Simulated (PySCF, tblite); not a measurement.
**C₁₀H₁₂O: geometry, infrared bands, NMR shifts, spin-spin couplings and electronic excitations**

Aim: predict the infrared bands, NMR shifts, spin-spin couplings and electronic excitations of C₁₀H₁₂O (`CCCC(=O)c1ccccc1`).

Computed with tblite 0.8.0 and PySCF 2.14.0, with density-fitted response routines of our own, on a single molecule in the gas phase. Atoms count from 0, in the outputs and in this text.

**1. The starting structure**

23 atoms, charge 0, multiplicity 1; geometry from: force field or distance geometry start.

Bonds of the start (Å): C0–C1 1.52, C1–C2 1.51, C2–C3 1.52, C3–O4 1.24, C3–C5 1.50, C5–C6 1.40, C6–C7 1.39, C7–C8 1.39, C8–C9 1.39, C9–C10 1.40, C10–C5 1.40, C0–H11 1.09, C0–H12 1.08, C0–H13 1.10, C1–H14 1.10, C1–H15 1.08, C2–H16 1.10, C2–H17 1.10, C6–H18 1.09, C7–H19 1.09, C8–H20 1.10, C9–H21 1.09, C10–H22 1.10.

**2. Relaxing the molecule with GFN2-xTB**

Job settings and geometry (Å):

```
{"job": {"kind": "relax", "xc": "GFN2-xTB", "basis": "xTB"}, "charge": 0, "multiplicity": 1}
C      3.812100     0.960100     0.185200
C      2.806800    -0.184300     0.195000
C      1.380900     0.306100     0.088900
C      0.365200    -0.823100     0.094100
O      0.708800    -2.008600     0.209800
C     -1.094700    -0.503000    -0.008600
C     -2.013400    -1.553500     0.006400
C     -3.376800    -1.295400    -0.084200
C     -3.833700     0.008100    -0.202800
C     -2.931800     1.065200    -0.216500
C     -1.559000     0.811500    -0.124000
H      3.725300     1.526500    -0.745800
H      4.821500     0.585000     0.282500
H      3.628200     1.648100     1.017500
H      2.932000    -0.748400     1.136500
H      3.036800    -0.874200    -0.607200
H      1.154100     0.982300     0.928500
H      1.257600     0.853400    -0.855900
H     -1.671700    -2.582900     0.105900
H     -4.086000    -2.123400    -0.068800
H     -4.908100     0.217500    -0.276500
H     -3.287500     2.091600    -0.309800
H     -0.871400     1.668400    -0.126500
```

Launch:

```
$ OMP_NUM_THREADS=2 python probes_run.py task.json out
```

One launch serves the whole session: the jobs run in the order shown.

**Question.** This job is followed by: GFN2-xTB harmonic vibrations, gas phase; PBE0-D3(BJ)/def2-SVP geometry optimisation, gas phase; GIAO PBE0/pcSseg-1 NMR shielding, non-relativistic, gas phase; B3LYP/pcJ-1 indirect spin-spin coupling, non-relativistic, gas phase; TDDFT PBE0/def2-SVPD, vertical, gas phase, core orbitals frozen in the response; GIAO KT3/pcSseg-1 NMR shielding, non-relativistic, gas phase. Predict these results of the whole session: strongest single infrared mode (GFN2-xTB); zero-point energy (GFN2-xTB); point group; rotational constants (main isotopes); 13C shifts against TMS (PBE0/pcSseg-1, means over atoms taken as alike); 1H shifts against TMS (PBE0/pcSseg-1, means over atoms taken as alike); 17O shifts against H2O (PBE0/pcSseg-1); largest coupling of the table (B3LYP/pcJ-1); lowest singlet (PBE0/def2-SVPD); brightest single state of those computed; lowest triplet; range of the shift of O4.

As calculated:

| quantity | value |
| --- | --- |
| strongest single infrared mode (GFN2-xTB) | 1722 cm⁻¹, 271 km/mol |
| zero-point energy (GFN2-xTB) | 119.4 kcal/mol |
| point group | Cs |
| rotational constants (main isotopes) | 2.90, 0.55, 0.46 GHz |
| 13C shifts against TMS (PBE0/pcSseg-1, means over atoms taken as alike) | 200.8, 139.6, 138.8, 134.0, 133.6, 42.6, 19.0, 15.3 ppm |
| 1H shifts against TMS (PBE0/pcSseg-1, means over atoms taken as alike) | 8.28, 7.62, 7.58, 2.74, 1.71, 1.07 ppm |
| 17O shifts against H2O (PBE0/pcSseg-1) | 631.1 ppm |
| measured, and computed on the same scale | C2 δ 40.4, 42.6; C1 δ 17.7, 19.0; C0 δ 13.8, 15.3; H16 δ 2.86, 2.74; H14 δ 1.72, 1.71; H11 δ 1.02, 1.07 ppm |
| largest coupling of the table (B3LYP/pcJ-1) | 1J(C,H) C6–H18, 169.0 Hz (mean over like pairs) |
| lowest singlet (PBE0/def2-SVPD) | 3.83 eV (324 nm), f = 0.000 |
| brightest single state of those computed | state 7, 6.65 eV, f = 0.303 |
| lowest triplet | 3.33 eV |
| range of the shift of O4 | 572.4 to 631.1 ppm |

**Reading.** Relaxing lowered the energy by 0.090 eV in 20 steps; the close pair that moved most is C3–O4, from 1.240 to 1.211 Å (GFN2-xTB). No mode is imaginary among the 63: a minimum at this level. The strongest single mode, at 1722 cm⁻¹, moves mainly C3 and O4. GFN2-xTB is a fitted tight-binding method: band positions and strengths are rough. Its intensities can rank the bands wrongly. The start of the PBE0/def2-SVP relaxation was shaken at random by about 0.01 Å, so part of the energy gained, and of the first lengths quoted, undoes that. Over 6 steps the energy fell by 0.269 eV; of the close pairs, C0–H12 changed most, 1.028 to 1.100 Å (PBE0/def2-SVP). No frequency check was run at this level, so the end point may be a saddle. At PBE0/pcSseg-1: The largest span, 1286 ppm, is at O4, where the paramagnetic term is -699 ppm. Against the measured 13C shifts the unscaled results are off by 1.7 ppm on average (signed mean +1.7, 3 signals). Against the measured 1H shifts the unscaled results are off by 0.06 ppm on average (signed mean -0.03, 3 signals). Vibration, temperature and solvent are missing from the calculation, and it holds one conformer, so part of the miss against the measured shifts is not the functional's. Of the pairs tabulated at B3LYP/pcJ-1, C6–H18 (mean over like pairs) couples most strongly (169.0 Hz; Fermi contact 168.0 Hz). Couplings across rotatable bonds belong to this one conformer; where others are populated, the observed values are averages, and the simulated multiplets take (2 J gauche + J anti)/3 across rotating chain bonds. These values are for one conformer; the search (at its own cheap level) found 2 more, at 0.16, 0.41 kcal/mol, and measured spectra average over such forms.

**Sources of the measured values.**

From Pretsch, Buehlmann, Badertscher, Structure Determination of Organic Compounds, 4th ed. (2009), for a solution: 13C shift of C2 against TMS 40.4 ppm; 13C shift of C1 against TMS 17.7 ppm; 13C shift of C0 against TMS 13.8 ppm; 1H shift of H16, H17 against TMS 2.86 ppm; 1H shift of H14, H15 against TMS 1.72 ppm; 1H shift of H11, H12, H13 against TMS 1.02 ppm.

Wall times with 23 atoms in the input: PBE0/pcSseg-1 NMR shielding in PySCF, 29 s; KT3/pcSseg-1 NMR shielding in PySCF, 36 s; TDDFT PBE0/def2-SVPD in PySCF, 53 s; PBE0-D3(BJ)/def2-SVP geometry optimisation in PySCF, 83 s; B3LYP/pcJ-1 indirect spin-spin coupling in PySCF, 85 s. They ran on 2 threads of Intel Xeon Platinum 8581C. Each time covers all that its run computed. The hosts were shared with other jobs.
